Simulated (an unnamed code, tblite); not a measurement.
# C12H22O3Zr: a ladder of methods and basis sets, part 2 of 2

Aim: run the singlet of C12H22O3Zr at one geometry on many levels, and compare frontier levels, spin and run time.

unnamed code, Gaussian basis; as each input shows. The steps go on from the part before.

## 8. B2PLYP/def2-TZVP

in.yaml

```yaml
crystal:
  periodic: [false, false, false]
  atoms:
    - {symbol: Zr, position_ang: [0.338731, 0.537487, -0.157054]}
    - {symbol: C, position_ang: [-0.414223, -0.433595, 2.086081]}
    - {symbol: C, position_ang: [-1.290149, -1.647924, 2.140265]}
    - {symbol: C, position_ang: [1.012960, -0.417236, 2.096609]}
    - {symbol: C, position_ang: [1.449355, 0.934886, 2.097905]}
    - {symbol: C, position_ang: [0.299342, 1.764800, 2.067064]}
    - {symbol: C, position_ang: [-0.846924, 0.920156, 2.064415]}
    - {symbol: H, position_ang: [-2.251711, -1.477402, 1.632179]}
    - {symbol: H, position_ang: [-1.515346, -1.920395, 3.185770]}
    - {symbol: H, position_ang: [-0.806112, -2.516640, 1.670425]}
    - {symbol: H, position_ang: [1.654467, -1.301207, 2.104399]}
    - {symbol: H, position_ang: [2.485984, 1.275153, 2.094047]}
    - {symbol: H, position_ang: [0.293022, 2.855878, 2.036864]}
    - {symbol: H, position_ang: [-1.886782, 1.252466, 2.041908]}
    - {symbol: O, position_ang: [1.963741, 1.313102, -0.904689]}
    - {symbol: C, position_ang: [3.279740, 1.764147, -0.945589]}
    - {symbol: C, position_ang: [4.269428, 0.610131, -0.955951]}
    - {symbol: H, position_ang: [3.421873, 2.388965, -1.849717]}
    - {symbol: H, position_ang: [3.482702, 2.424460, -0.075385]}
    - {symbol: H, position_ang: [5.307431, 0.977711, -1.000202]}
    - {symbol: H, position_ang: [4.158281, -0.003342, -0.046568]}
    - {symbol: H, position_ang: [4.092166, -0.039857, -1.827226]}
    - {symbol: O, position_ang: [-1.139964, 1.550708, -0.926395]}
    - {symbol: C, position_ang: [-2.406021, 2.126535, -0.964620]}
    - {symbol: C, position_ang: [-3.497033, 1.075512, -1.094063]}
    - {symbol: H, position_ang: [-2.576676, 2.733522, -0.049496]}
    - {symbol: H, position_ang: [-2.460419, 2.830198, -1.819042]}
    - {symbol: H, position_ang: [-4.494992, 1.540954, -1.138906]}
    - {symbol: H, position_ang: [-3.348547, 0.478767, -2.007788]}
    - {symbol: H, position_ang: [-3.475306, 0.386586, -0.233122]}
    - {symbol: O, position_ang: [0.196287, -1.256154, -0.897706]}
    - {symbol: C, position_ang: [0.065648, -2.605410, -1.201129]}
    - {symbol: C, position_ang: [-1.349619, -2.944673, -1.639789]}
    - {symbol: H, position_ang: [0.780622, -2.871826, -2.005853]}
    - {symbol: H, position_ang: [0.345405, -3.224320, -0.321780]}
    - {symbol: H, position_ang: [-1.438787, -4.013520, -1.893519]}
    - {symbol: H, position_ang: [-2.070124, -2.717221, -0.837327]}
    - {symbol: H, position_ang: [-1.628456, -2.351413, -2.525014]}
basis:
  gaussian: {orbitals: def2-TZVP, fitting: {mean_field: def2-universal-jkfit}, initial_orbitals: start.molden}
hamiltonian: {xc: {name: B2PLYP}}
scf: {omitted_lower_state_checks: [starts]}
```

Command:

```sh
dft run in.yaml --threads 2 --pin off --events-out ev --progress --plain --max-ram 32768MiB --backend cuda --devices 0, --max-vram 18GiB
```

The program printed, cut to the lines that bear on the results:

```text
Functional definition: B2PLYP
  name "B2PLYP"
  cite "Grimme, J. Chem. Phys. 124, 034108 (2006) doi:10.1063/1.2148954"
  cite "Becke, Phys. Rev. A 38, 3098 (1988) doi:10.1103/PhysRevA.38.3098"
  cite "Lee, Yang & Parr, Phys. Rev. B 37, 785 (1988) doi:10.1103/PhysRevB.37.785"
[...]
1782 factors; integrals over basis functions are off by at most 9.1e-1 eV
[...]
mean field -20191.87466254 eV, -742.0377073041 hartree, gradient 2.4e-6 eV, S^2 0.000000; 0 other end points of the search recorded, 0 dependent functions left out
15 core orbitals not correlated: weight in the atoms' cores, before any rotation towards them, 1.000 or more for the frozen orbitals, at most 0.000 for the correlated occupied ones
reference -20191.87498891 eV, -742.0377192981 hartree; 50, 50 occupied and 572, 572 virtual orbitals, 1782 factors
second order -100.34941912 eV of doubles, -0.00000000 eV of singles
Total energy: -20218.96933207 eV, -743.0334180441 hartree
Checks for a lower state left out: starts
```

Run time: 16 s. Hardware: 1 × H100 (card shared with other runs) with 2 threads of AMD EPYC 7R13, shared host; peak host memory 3 GiB.

## 9. PBE-D4/def2-SVP

Changes to in.yaml since step 8:

```diff
@@ -42,4 +42,5 @@
 basis:
-  gaussian: {orbitals: def2-TZVP, fitting: {mean_field: def2-universal-jkfit}, initial_orbitals: start.molden}
-hamiltonian: {xc: {name: B2PLYP}}
+  gaussian: {orbitals: def2-SVP, initial_orbitals: start.molden}
+hamiltonian: {xc: pbe, dispersion: d4}
 scf: {omitted_lower_state_checks: [starts]}
+output: {orbitals: {seedname: orbitals}}
```

The command is unchanged.

The program printed:

```text
Functional definition: PBE
  name "PBE"
  cite "Perdew, Burke & Ernzerhof, Phys. Rev. Lett. 77, 3865 (1996) doi:10.1103/PhysRevLett.77.3865"
  parent pbe
  parameter kappa = 0.804
  parameter beta = 0.06672455060314922
  exchange = pbe_x(kappa = kappa, mu = beta*pi^2/3)
  correlation = pbe_c(beta = beta)
these checks for a lower state are left out or cut short: starts
3879 factors; their error is unknown
mean field evaluation 1: about -20192.7436 eV, gradient 1.5e1 eV
mean field evaluation 2: about -20193.3085 eV, gradient 3.8e-1 eV
mean field evaluation 4: about -20193.1414 eV, gradient 1.2e-3 eV
mean field -20193.14143515 eV, -742.0842603389 hartree, gradient 1.4e-5 eV, S^2 0.000000; 0 other end points of the search recorded, 0 dependent functions left out
reference -20193.14152145 eV, -742.0842635102 hartree; 65, 65 occupied and 286, 286 virtual orbitals, 3879 factors
Total energy: -20194.19738010 eV, -742.1230656002 hartree
Checks for a lower state left out: starts
```

It took 14 s on 1 × H100 (card shared with other runs) with 2 threads of AMD EPYC 7R13, shared host; peak host memory 1 GiB.

From the report: HOMO -5.45 eV, LUMO -0.60 eV.

## 10. PBE0-D4/def2-SVP

Changes to in.yaml since step 9:

```diff
@@ -43,3 +43,3 @@
   gaussian: {orbitals: def2-SVP, initial_orbitals: start.molden}
-hamiltonian: {xc: pbe, dispersion: d4}
+hamiltonian: {xc: pbe0, dispersion: d4}
 scf: {omitted_lower_state_checks: [starts]}
```

The command is unchanged.

The program printed:

```text
Functional definition: PBE0
  name "PBE0"
  cite "Adamo & Barone, J. Chem. Phys. 110, 6158 (1999) doi:10.1063/1.478522"
  cite "Perdew, Burke & Ernzerhof, Phys. Rev. Lett. 77, 3865 (1996) doi:10.1103/PhysRevLett.77.3865"
  parent pbe
  parameter a = 0.25
  parameter kappa = 0.804
  parameter beta = 0.06672455060314922
  exchange = (1 - a)*pbe_x(kappa = kappa, mu = beta*pi^2/3) + a*exact_x
  correlation = pbe_c(beta = beta)
these checks for a lower state are left out or cut short: starts
3954 factors; their error is unknown
mean field evaluation 1: about -20194.2499 eV, gradient 1.2e1 eV
mean field evaluation 2: about -20194.5821 eV, gradient 2.4e-1 eV
mean field evaluation 4: about -20194.5693 eV, gradient 6.1e-4 eV
mean field -20194.56929234 eV, -742.1367331229 hartree, gradient 2.3e-5 eV, S^2 0.000000; 0 other end points of the search recorded, 0 dependent functions left out
reference -20194.56935540 eV, -742.1367354402 hartree; 65, 65 occupied and 286, 286 virtual orbitals, 3954 factors
Total energy: -20195.49389425 eV, -742.1707116163 hartree
Checks for a lower state left out: starts
```

Run time: 12 s. Hardware: 1 × H100 (card shared with other runs) with 2 threads of AMD EPYC 7R13, shared host; peak host memory 1 GiB.

From the report: HOMO -6.65 eV, LUMO 0.24 eV.

## 11. MP2/def2-SVP

Changes to in.yaml since step 10:

```diff
@@ -43,3 +43,3 @@
   gaussian: {orbitals: def2-SVP, initial_orbitals: start.molden}
-hamiltonian: {xc: pbe0, dispersion: d4}
+correlation: {method: mp2}
 scf: {omitted_lower_state_checks: [starts]}
```

Same command.

The program printed:

```text
Functional definition: HF
  name "HF"
  cite "Fock, Z. Phys. 61, 126 (1930) doi:10.1007/BF01340294"
  parent pbe
  exchange = exact_x
  correlation = 0
these checks for a lower state are left out or cut short: starts
3613 factors; integrals over basis functions are off by at most 1.5e-3 eV
mean field evaluation 1: about -20079.6863 eV, gradient 3.8e1 eV
mean field evaluation 2: about -20082.3520 eV, gradient 2.4e0 eV
mean field evaluation 4: about -20082.8972 eV, gradient 1.2e0 eV
mean field evaluation 8: about -20082.9005 eV, gradient 1.9e-4 eV
mean field -20082.90048877 eV, -738.0329802836 hartree, gradient 2.9e-6 eV, S^2 0.000000; 0 other end points of the search recorded, 0 dependent functions left out
15 core orbitals not correlated: weight in the atoms' cores, before any rotation towards them, 1.000 or more for the frozen orbitals, at most 0.000 for the correlated occupied ones
reference -20082.90048877 eV, -738.0329802836 hartree; 50, 50 occupied and 286, 286 virtual orbitals, 3613 factors
second order -68.14397838 eV of doubles, -0.00000000 eV of singles
Total energy: -20151.04446715 eV, -740.5372252994 hartree
Checks for a lower state left out: starts
```

Run time: 14 s. Hardware: 1 × H100 (card shared with other runs) with 2 threads of AMD EPYC 7R13, shared host; peak host memory 0.95 GiB.

Hartree-Fock HOMO -8.96 eV, LUMO 3.08 eV.

## 12. RPA/def2-SVP

Changes to in.yaml since step 11:

```diff
@@ -43,4 +43,4 @@
   gaussian: {orbitals: def2-SVP, initial_orbitals: start.molden}
-correlation: {method: mp2}
+hamiltonian: {xc: pbe}
+correlation: {method: rpa}
 scf: {omitted_lower_state_checks: [starts]}
-output: {orbitals: {seedname: orbitals}}
```

Same command.

The program printed, cut to the lines that bear on the results:

```text
Functional definition: PBE
  name "PBE"
  cite "Perdew, Burke & Ernzerhof, Phys. Rev. Lett. 77, 3865 (1996) doi:10.1103/PhysRevLett.77.3865"
  parent pbe
[...]
3613 factors; integrals over basis functions are off by at most 1.5e-3 eV
[...]
mean field -20193.14139273 eV, -742.0842587800 hartree, gradient 5.6e-6 eV, S^2 0.000000; 0 other end points of the search recorded, 0 dependent functions left out
15 core orbitals not correlated: weight in the atoms' cores, before any rotation towards them, 1.000 or more for the frozen orbitals, at most 0.000 for the correlated occupied ones
reference -20078.75109142 eV, -737.8804927433 hartree; 50, 50 occupied and 286, 286 virtual orbitals, 3613 factors
Total energy: -20186.48815141 eV, -741.8397566711 hartree
Checks for a lower state left out: starts
```

Wall time 16 s (1 × H100 (card shared with other runs) with 2 threads of AMD EPYC 7R13, shared host); peak host memory 1.9 GiB.

## 13. Comparison

| level | functions | HOMO (eV) | LUMO (eV) | gap (eV) | time |
| --- | --- | --- | --- | --- | --- |
| PBE-D4/def2-SVP | 351 | -5.45 | -0.60 | 4.85 | 14 s |
| PBE-D4/def2-TZVP | 637 | -5.52 | -0.72 | 4.79 | 14 s |
| r2SCAN-D4/def2-TZVP | 637 | -5.73 | -0.55 | 5.19 | 15 s |
| PBE0-D4/def2-SVP | 351 | -6.65 | 0.24 | 6.90 | 12 s |
| PBE0-D4/def2-TZVP | 637 | -6.66 | 0.14 | 6.80 | 12 s |
| LC-ωPBE/def2-TZVP | 637 | -9.13 | 2.17 | 11.30 | 17 s |

The pieces so far (eV):

| basis | HF | MP2 correlation | total |
| --- | --- | --- | --- |
| def2-SVP | -20082.9005 | -68.1440 | -20151.0445 (MP2) |

## 14. Binding energy

Free atoms were run apart at each level; binding is atoms less cluster, divided by the number of atoms, without zero-point or spin-orbit terms.

| level | binding an atom (eV) |
| --- | --- |
| HF/def2-SVP | 3.376 |
| PBE0-D4/def2-SVP | 4.577 |
| PBE0-D4/def2-TZVP | 4.517 |
| LC-ωPBE/def2-TZVP | 4.485 |
| MP2/def2-SVP | 4.403 |

## 15. Results

This closing draws on all 2 parts.

```
                                                 quantity                                 value
gap in def2-TZVP, named functionals, smallest and largest  4.79 eV (PBE-D4), 11.30 eV (LC-ωPBE)
                         correlation energy, MP2/def2-SVP                             -68.14 eV
                binding an atom, functionals in def2-TZVP   4.49 (LC-ωPBE) to 4.52 eV (PBE0-D4)
          PBE0 total energy, smallest basis above largest        20.73 eV (def2-SVP, def2-TZVP)
```

**Reading.** Orbital gaps of the named functionals in def2-TZVP span 4.79 eV (PBE-D4) to 11.30 eV (LC-ωPBE); exact exchange widens it.

The slowest run with a step of its own, PBE-QIDH/def2-TZVP, took 22 s; the quickest functional in def2-TZVP took 12 s (shared host).
